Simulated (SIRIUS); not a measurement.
# InAg (Pm-3m) in SIRIUS: equation of state

Aim: energy against volume of InAg in PBEsol, for its equilibrium volume and stiffness.

Program: SIRIUS 7.10.0. These are calculated values, not measurements. Logs are shortened: lines on timing, memory, paths and dates and some standing lists are left out, and cuts for length are marked. The log counts tension as positive stress, the text compression.

### Step 1. The structure

It takes space group Pm-3m (No. 221, cubic). Conventional cell: a = 3.465 Å, b = 3.465 Å, c = 3.465 Å, α = 90.00°, β = 90.00°, γ = 90.00°. In (site symmetry m-3m) is surrounded by 8 Ag at 3.00 Å. Ag (site symmetry m-3m) is surrounded by 8 In at 3.00 Å.

The cell comes from a database or a generator and needn't be the stable form of this composition.

### Step 2. Single point, PBEsol, 19.55 Å³/atom (volume scaled by 0.94)

Input file sirius.json:

```json
{
  "control": {
    "processing_unit": "cpu",
    "verbosity": 2,
    "num_bands_to_print": 25,
    "print_forces": true,
    "print_stress": true
  },
  "parameters": {
    "electronic_structure_method": "pseudopotential",
    "xc_functionals": ["XC_GGA_X_PBE_SOL", "XC_GGA_C_PBE_SOL"],
    "gk_cutoff": 9.1,
    "pw_cutoff": 18.2,
    "ngridk": [8, 8, 8],
    "shiftk": [0, 0, 0],
    "smearing": "fermi_dirac",
    "smearing_width": 0.0018374661,
    "num_bands": 25,
    "num_mag_dims": 0,
    "num_dft_iter": 100,
    "energy_tol": 1e-08,
    "density_tol": 1e-06
  },
  "iterative_solver": {
    "type": "davidson",
    "min_tolerance": 1e-09,
    "tolerance_scale": [0.1, 0.25]
  },
  "mixer": {
    "type": "anderson",
    "beta": 0.7,
    "max_history": 8
  },
  "settings": {
    "tol_ne": 1e-10,
    "pseudo_grid_cutoff": 6.5
  },
  "unit_cell": {
    "lattice_vectors": [
      [6.413841660355, 0.0, 0.0],
      [0.0, 6.413841660355, 0.0],
      [0.0, 0.0, 6.413841660355]
    ],
    "atom_coordinate_units": "lattice",
    "atom_types": ["In", "Ag"],
    "atom_files": {
      "Ag": "Ag.json",
      "In": "In.json"
    },
    "atoms": {
      "In": [
        [0.5, 0.5, 0.5]
      ],
      "Ag": [
        [0.0, 0.0, 0.0]
      ]
    }
  }
}
```

Potentials or basis: PseudoDojo 0.4.1 PBEsol standard (scalar relativistic).

The run is started by

```bash
upf_to_json Ag.upf
upf_to_json In.upf
OMP_NUM_THREADS=1 sirius.scf --input=sirius.json --output=out.json --task=0
```

Log:

```text
[info] SIRIUS version : 7.10.0
[info] number of MPI ranks           : 1
[info] MPI grid                      : 1 1
[info] maximum number of OMP threads : 1
[fft] FFT context for density and potential
[fft] =====================================
[fft]   comm size                             : 1
[fft]   plane wave cutoff                     : 18.2
[fft]   grid size                             : 40 40 40   total : 64000
[fft]   grid limits                           : -19 20   -19 20   -19 20
[fft]   number of G-vectors within the cutoff : 13481
[fft]   local number of G-vectors             : 13481
[fft]   number of G-shells                    : 740
[fft] FFT context for coarse grid
[fft] =====================================
[fft]   comm size                             : 1
[fft]   plane wave cutoff                     : 18.2
[fft]   grid size                             : 40 40 40   total : 64000
[fft]   grid limits                           : -19 20   -19 20   -19 20
[fft]   number of G-vectors within the cutoff : 13481
[fft]   local number of G-vectors             : 13481
[fft]   number of G-shells                    : 740
[unit cell] lattice vectors
[unit cell]   a1 :       6.4138416604      0.0000000000      0.0000000000
[unit cell]   a2 :       0.0000000000      6.4138416604      0.0000000000
[unit cell]   a3 :       0.0000000000      0.0000000000      6.4138416604
[unit cell] reciprocal lattice vectors
[unit cell]   b1 :       0.9796290024      0.0000000000      0.0000000000
[unit cell]   b2 :       0.0000000000      0.9796290024      0.0000000000
[unit cell]   b3 :       0.0000000000      0.0000000000      0.9796290024
[unit cell] unit cell volume :       263.84854443 [a.u.^3]
[unit cell] 1/sqrt(omega)    :         0.06156341
[unit cell] MT volume        :         0.00000000 ( 0.00%)
[unit cell] IT volume        :       263.84854443 (100.00%)
[unit cell] number of atom types : 2
[unit cell] type id : 0 symbol : In mt_radius :  19.390000 num_atoms : 1
[unit cell] type id : 1 symbol : Ag mt_radius :  15.370000 num_atoms : 1
[unit cell] total number of atoms : 2
[unit cell] number of symmetry classes : 2
[unit cell] number of PAW atoms : 0
[unit cell] atom id  type id  class id             position                      vector_field
[unit cell] ------------------------------------------------------------------------------------------
[unit cell]      0        0        0      0.50000   0.50000   0.50000      0.00000   0.00000   0.00000
[unit cell]      1        1        1      0.00000   0.00000   0.00000      0.00000   0.00000   0.00000
[unit cell] atom id         position (Cartesian, a.u.)
[unit cell] ---------------------------------------------
[unit cell]      0       3.206921    3.206921    3.206921
[unit cell]      1       0.000000    0.000000    0.000000
[unit cell] class id : 0 atom id : 0
[unit cell] class id : 1 atom id : 1
[unit cell] minimum bond length:     5.554550
[unit cell] total number of pseudo wave-functions: 19
[sym] space group number   : 221
[sym] international symbol : Pm-3m
[... 268 lines left out ...]
[find] iteration : 8, RMS : 5.263196550057e-07, energy difference : -5.277593118080e-08
[find] Hartree energy of density residual : 2.651276928781e-11
[find] | SCF iteration   9 out of 100|
[diagonalize] iterative solver tolerance (occupied, empty): 1.31403e-08 1.31403e-08
[diagonalize] average number of iterations: 3.65714
[find] Total energy                   :    -221.19280823 (Ha),    -442.38561646 (Ry)
[find] Free energy (E-TS)             :    -221.19294159 (Ha),    -442.38588319 (Ry)
[find] band gap (eV)                  :       0.00000000
[find] Efermi                         :       0.56125673
[find] iteration : 9, RMS : 2.592530658202e-07, energy difference : -5.649496870319e-09
[find] Hartree energy of density residual : 6.234262012895e-12
[find] bands are converged : true
[find] iterative solver converged : false
[find] +------------------------------+
[find] | SCF iteration  10 out of 100|
[find] +------------------------------+
[diagonalize] iterative solver tolerance (occupied, empty): 3.28508e-09 3.28508e-09
[diagonalize] average number of iterations: 4.37143
[diagonalize] Lowest band energies
[diagonalize] ik:    0   -2.846811   -1.505342   -1.505342   -1.505342    0.008945    0.008945    0.019992    0.019992    0.019992    0.190488    0.350080    0.350080    0.384091    0.384091    0.384091    0.676112    0.676112    0.676112    0.805684    0.875110    0.875110    1.125301    1.125301    1.211594    1.211594
[diagonalize] ik:    1   -2.846808   -1.505404   -1.505337   -1.505337    0.009168    0.010392    0.019540    0.019540    0.020125    0.198780    0.350155    0.351910    0.380744    0.380744    0.383877    0.614814    0.689830    0.689830    0.828366    0.876471    0.929078    1.091592    1.110563    1.110563    1.140547
[diagonalize] ik:    2   -2.846802   -1.505556   -1.505326   -1.505326    0.009709    0.013871    0.018454    0.018454    0.020446    0.223400    0.350337    0.354808    0.373251    0.373251    0.383358    0.524344    0.728122    0.728122    0.842909    0.880453    1.034704    1.034704    1.039539    1.042504    1.056647
[diagonalize] ik:    3   -2.846796   -1.505707   -1.505316   -1.505316    0.010252    0.017327    0.017376    0.017376    0.020768    0.262903    0.347725    0.350521    0.366441    0.366441    0.382838    0.453481    0.784688    0.784688    0.863195    0.885997    0.947415    0.947415    0.963420    1.001077    1.202466
[diagonalize] ik:    4   -2.846794   -1.505770   -1.505312   -1.505312    0.010478    0.016931    0.016931    0.018752    0.020901    0.307560    0.315714    0.350597    0.363787    0.363787    0.382621    0.428344    0.837420    0.837420    0.884167    0.884167    0.889094    0.890447    0.914201    0.986578    1.303882
[diagonalize] ...
[diagonalize] ik:   30   -2.846770   -1.505715   -1.505715   -1.505489    0.011093    0.014165    0.014165    0.020179    0.026023    0.314295    0.347499    0.347499    0.378105    0.398024    0.521076    0.522422    0.522422    0.589155    0.730755    0.808257    0.808257    0.829412    1.242748    1.242748    1.255131
[diagonalize] ik:   31   -2.846769   -1.505648   -1.505647   -1.505647    0.012642    0.013396    0.013396    0.023499    0.023499    0.318806    0.340724    0.340724    0.389188    0.389188    0.469243    0.566255    0.600606    0.600606    0.706366    0.742949    0.742949    0.858556    1.266888    1.266888    1.323961
[diagonalize] ik:   32   -2.846766   -1.505709   -1.505643   -1.505643    0.012188    0.012834    0.013359    0.023543    0.025186    0.323019    0.336951    0.338920    0.389570    0.394700    0.503894    0.535960    0.595228    0.659117    0.675683    0.678074    0.771134    0.805887    1.296931    1.316555    1.346493
[diagonalize] ik:   33   -2.846764   -1.505704   -1.505704   -1.505638    0.011878    0.012773    0.012773    0.024382    0.026104    0.325767    0.335459    0.335459    0.392285    0.398324    0.520834    0.581073    0.581073    0.616292    0.670393    0.726249    0.726249    0.740672    1.352358    1.352358    1.382232
[diagonalize] ik:   34   -2.846761   -1.505699   -1.505699   -1.505699    0.012201    0.012201    0.012201    0.026138    0.026138    0.331263    0.331263    0.331263    0.398448    0.398448    0.521019    0.647389    0.647389    0.647389    0.651956    0.651956    0.651956    0.682456    1.451690    1.451690    1.451690
[find] Charges and magnetic moments
[find] --------------------------------------------------------------------------------
[find] total charge          : 32.000000
[find] Energy
[find] --------------------------------------------------------------------------------
[find] valence_eval_sum               :      -9.26973558
[find] <rho|V^{XC}>                   :     -30.91065508
[find] <rho|E^{XC}>                   :     -42.86336315
[find] <mag|B^{XC}>                   :       0.00000000
[find] <rho|V^{H}>                    :     103.71825378
[find] one-electron contribution      :     -82.07733428 (Ha),    -164.15466856 (Ry)
[find] hartree contribution           :      51.85912689
[find] xc contribution                :     -42.86336315
[find] ewald contribution             :    -148.11123613
[find] PAW contribution               :       0.00000000
[find] smearing (-TS)                 :      -0.00013337
[find] SCF correction                 :      -0.00000156
[find] Total energy                   :    -221.19280823 (Ha),    -442.38561646 (Ry)
[find] Free energy (E-TS)             :    -221.19294160 (Ha),    -442.38588319 (Ry)
[find] band gap (eV)                  :       0.00000000
[find] Efermi                         :       0.56125665
[find] iteration : 10, RMS : 5.388439921481e-08, energy difference : -2.692161160667e-09
[find] Hartree energy of density residual : 1.736157324667e-13
[find] bands are converged : false
[find] iterative solver converged : true
[find] converged after 11 SCF iterations!
[find] Charges and magnetic moments
[find] --------------------------------------------------------------------------------
[find] total charge          : 32.000000
[find] Energy
[find] --------------------------------------------------------------------------------
[find] valence_eval_sum               :      -9.26973558
[find] <rho|V^{XC}>                   :     -30.91065508
[find] <rho|E^{XC}>                   :     -42.86336315
[find] <mag|B^{XC}>                   :       0.00000000
[find] <rho|V^{H}>                    :     103.71825378
[find] one-electron contribution      :     -82.07733428 (Ha),    -164.15466856 (Ry)
[find] hartree contribution           :      51.85912689
[find] xc contribution                :     -42.86336315
[find] ewald contribution             :    -148.11123613
[find] PAW contribution               :       0.00000000
[find] smearing (-TS)                 :      -0.00013337
[find] SCF correction                 :      -0.00000156
[find] Total energy                   :    -221.19280823 (Ha),    -442.38561646 (Ry)
[find] Free energy (E-TS)             :    -221.19294160 (Ha),    -442.38588319 (Ry)
[find] band gap (eV)                  :       0.00000000
[find] Efermi                         :       0.56125665
[ground_state] === stress tensor components [kbar] ===
[ground_state] === stress_kin ===
[ground_state] -70383.338981    0.000000   -0.000000
[ground_state]     0.000000-70383.338981    0.000000
[ground_state]    -0.000000    0.000000-70383.338981
[ground_state] === stress_har ===
[ground_state] -19275.553110    0.000000    0.000000
[ground_state]     0.000000-19275.553110    0.000000
[ground_state]     0.000000    0.000000-19275.553110
[ground_state] === stress_ewald ===
[ground_state] 55051.563136    0.000000   -0.000000
[ground_state]     0.00000055051.563136    0.000000
[ground_state]    -0.000000    0.00000055051.563136
[ground_state] === stress_vloc ===
[ground_state] 10340.189420    0.000000    0.000000
[ground_state]     0.00000010340.189420    0.000000
[ground_state]     0.000000    0.00000010340.189420
[ground_state] === stress_xc ===
[ground_state] -13130.568145    0.000000    0.000000
[ground_state]     0.000000-13130.568145    0.000000
[ground_state]     0.000000    0.000000-13130.568145
[ground_state] === stress_core ===
[ground_state] 24025.446865    0.000000    0.000000
[ground_state]     0.00000024025.446865   -0.000000
[ground_state]     0.000000   -0.00000024025.446865
[ground_state] === stress_nonloc ===
[ground_state] 13353.292806    0.000000    0.000000
[ground_state]     0.00000013353.292806   -0.000000
[ground_state]     0.000000   -0.00000013353.292806
[ground_state] === stress_us_nl ===
[ground_state] 13353.292806    0.000000    0.000000
[ground_state]     0.00000013353.292806   -0.000000
[ground_state]     0.000000   -0.00000013353.292806
[ground_state] === stress_total ===
[ground_state]   -18.968008    0.000000   -0.000000
[ground_state]     0.000000  -18.968008    0.000000
[ground_state]    -0.000000    0.000000  -18.968008
[ground_state] ==== total Forces in Ha/bohr =====
[ground_state] atom:    0, force:       0.0000000      0.0000000      0.0000000
[... 14 lines left out ...]
[ground_state] atom:    0, force:       0.0000000      0.0000000      0.0000000
[ground_state] atom:    1, force:       0.0000000      0.0000000      0.0000000
[~DFT_ground_state] local op. applied: 22627
[~DFT_ground_state] evp. work count: 3578.38
[~DFT_ground_state] number of iterative solver steps: 1436
```

It took 49 s on 1 thread of Arm Neoverse V2, shared host; peak memory 0.36 GiB.

Results:

```
Free energy            : -6018.9666 eV
Pressure               : 1.9 GPa
Band gap on the k mesh : none (metal or under the smearing width)
```

### Step 3. Single point, PBEsol, 19.97 Å³/atom (volume scaled by 0.96)

sirius.json: that of step 2 with these lines changed.

```diff
@@ -39,5 +39,5 @@
     "lattice_vectors": [
-      [6.413841660355, 0.0, 0.0],
-      [0.0, 6.413841660355, 0.0],
-      [0.0, 0.0, 6.413841660355]
+      [6.459011047485, 0.0, 0.0],
+      [0.0, 6.459011047485, 0.0],
+      [0.0, 0.0, 6.459011047485]
     ],
```

Potentials or basis: PseudoDojo 0.4.1 PBEsol standard (scalar relativistic).

The run is started by

```bash
upf_to_json Ag.upf
upf_to_json In.upf
OMP_NUM_THREADS=1 sirius.scf --input=sirius.json --output=out.json --task=0
```

Wall time 53 s (1 thread of Arm Neoverse V2, shared host); peak memory 0.36 GiB.

Results (log left out):

```yaml
Free_energy: -6018.9722 eV
Pressure: 0.2 GPa
Band_gap_on_the_k_mesh: none (metal or under the smearing width)
```

### Step 4. Single point, PBEsol, 20.38 Å³/atom (volume scaled by 0.98)

sirius.json: that of step 3 with these lines changed.

```diff
@@ -39,5 +39,5 @@
     "lattice_vectors": [
-      [6.459011047485, 0.0, 0.0],
-      [0.0, 6.459011047485, 0.0],
-      [0.0, 0.0, 6.459011047485]
+      [6.503557359032, 0.0, 0.0],
+      [0.0, 6.503557359032, 0.0],
+      [0.0, 0.0, 6.503557359032]
     ],
```

The run is started by

```bash
upf_to_json Ag.upf
upf_to_json In.upf
OMP_NUM_THREADS=1 sirius.scf --input=sirius.json --output=out.json --task=0
```

It took 56 s on 1 thread of Arm Neoverse V2, shared host; peak memory 0.38 GiB.

The run converged. Its results:

| Item | Value |
| --- | --- |
| Free energy | -6018.9696 eV |
| Pressure | -1.3 GPa |
| Band gap on the k mesh | none (metal or under the smearing width) |

### Step 5. Single point, PBEsol, 20.80 Å³/atom

sirius.json: that of step 4 with these lines changed.

```diff
@@ -39,5 +39,5 @@
     "lattice_vectors": [
-      [6.503557359032, 0.0, 0.0],
-      [0.0, 6.503557359032, 0.0],
-      [0.0, 0.0, 6.503557359032]
+      [6.547501647109, 0.0, 0.0],
+      [0.0, 6.547501647109, 0.0],
+      [0.0, 0.0, 6.547501647109]
     ],
```

The run is started by

```bash
upf_to_json Ag.upf
upf_to_json In.upf
OMP_NUM_THREADS=1 sirius.scf --input=sirius.json --output=out.json --task=0
```

It took 55 s on 1 thread of Arm Neoverse V2, shared host; peak memory 0.39 GiB.

Results (log left out):

```yaml
Free_energy: -6018.9599 eV
Pressure: -2.5 GPa
Band_gap_on_the_k_mesh: none (metal or under the smearing width)
```

### Step 6. Single point, PBEsol, 21.21 Å³/atom (volume scaled by 1.02)

sirius.json: that of step 5 with these lines changed.

```diff
@@ -39,5 +39,5 @@
     "lattice_vectors": [
-      [6.547501647109, 0.0, 0.0],
-      [0.0, 6.547501647109, 0.0],
-      [0.0, 0.0, 6.547501647109]
+      [6.590863848896, 0.0, 0.0],
+      [0.0, 6.590863848896, 0.0],
+      [0.0, 0.0, 6.590863848896]
     ],
```

Potentials or basis: PseudoDojo 0.4.1 PBEsol standard (scalar relativistic).

The run is started by

```bash
upf_to_json Ag.upf
upf_to_json In.upf
OMP_NUM_THREADS=1 sirius.scf --input=sirius.json --output=out.json --task=0
```

Run time: 66 s. Hardware: 1 thread of Arm Neoverse V2, shared host; peak memory 0.39 GiB.

Results (log left out):

```
Free energy            : -6018.9442 eV
Pressure               : -3.6 GPa
Band gap on the k mesh : none (metal or under the smearing width)
```

### Step 7. Single point, PBEsol, 21.63 Å³/atom (volume scaled by 1.04)

sirius.json: that of step 6 with these lines changed.

```diff
@@ -39,5 +39,5 @@
     "lattice_vectors": [
-      [6.590863848896, 0.0, 0.0],
-      [0.0, 6.590863848896, 0.0],
-      [0.0, 0.0, 6.590863848896]
+      [6.633662865243, 0.0, 0.0],
+      [0.0, 6.633662865243, 0.0],
+      [0.0, 0.0, 6.633662865243]
     ],
```

The run is started by

```bash
upf_to_json Ag.upf
upf_to_json In.upf
OMP_NUM_THREADS=1 sirius.scf --input=sirius.json --output=out.json --task=0
```

It took 68 s on 1 thread of Arm Neoverse V2, shared host; peak memory 0.4 GiB.

The run converged. Its results:

```
Free energy            : -6018.9232 eV
Pressure               : -4.6 GPa
Band gap on the k mesh : none (metal or under the smearing width)
```

### Step 8. Single point, PBEsol, 22.04 Å³/atom (volume scaled by 1.06)

sirius.json: that of step 7 with these lines changed.

```diff
@@ -39,5 +39,5 @@
     "lattice_vectors": [
-      [6.633662865243, 0.0, 0.0],
-      [0.0, 6.633662865243, 0.0],
-      [0.0, 0.0, 6.633662865243]
+      [6.675916634187, 0.0, 0.0],
+      [0.0, 6.675916634187, 0.0],
+      [0.0, 0.0, 6.675916634187]
     ],
```

The run is started by

```bash
upf_to_json Ag.upf
upf_to_json In.upf
OMP_NUM_THREADS=1 sirius.scf --input=sirius.json --output=out.json --task=0
```

It took 70 s on 1 thread of Arm Neoverse V2, shared host; peak memory 0.41 GiB.

The run converged. Its results:

```
Free energy            : -6018.8977 eV
Pressure               : -5.4 GPa
Band gap on the k mesh : none (metal or under the smearing width)
```

### Step 9. Equation of state, PBEsol

Potentials or basis: PseudoDojo 0.4.1 PBEsol standard (scalar relativistic).

No new run: the results of the series are fitted here.

What came out:

```
Equilibrium volume                      : 20.03 Å³/atom
Bulk modulus                            : 75 GPa
Pressure derivative of the bulk modulus : 6.2
```

Energy against volume, from the lowest point:
```
volume (Å³/atom)  energy (meV/atom)
          19.549               2.83
          19.965               0.00
          20.381               1.30
          20.797               6.14
          21.213              14.03
          21.629              24.51
          22.045              37.24
```
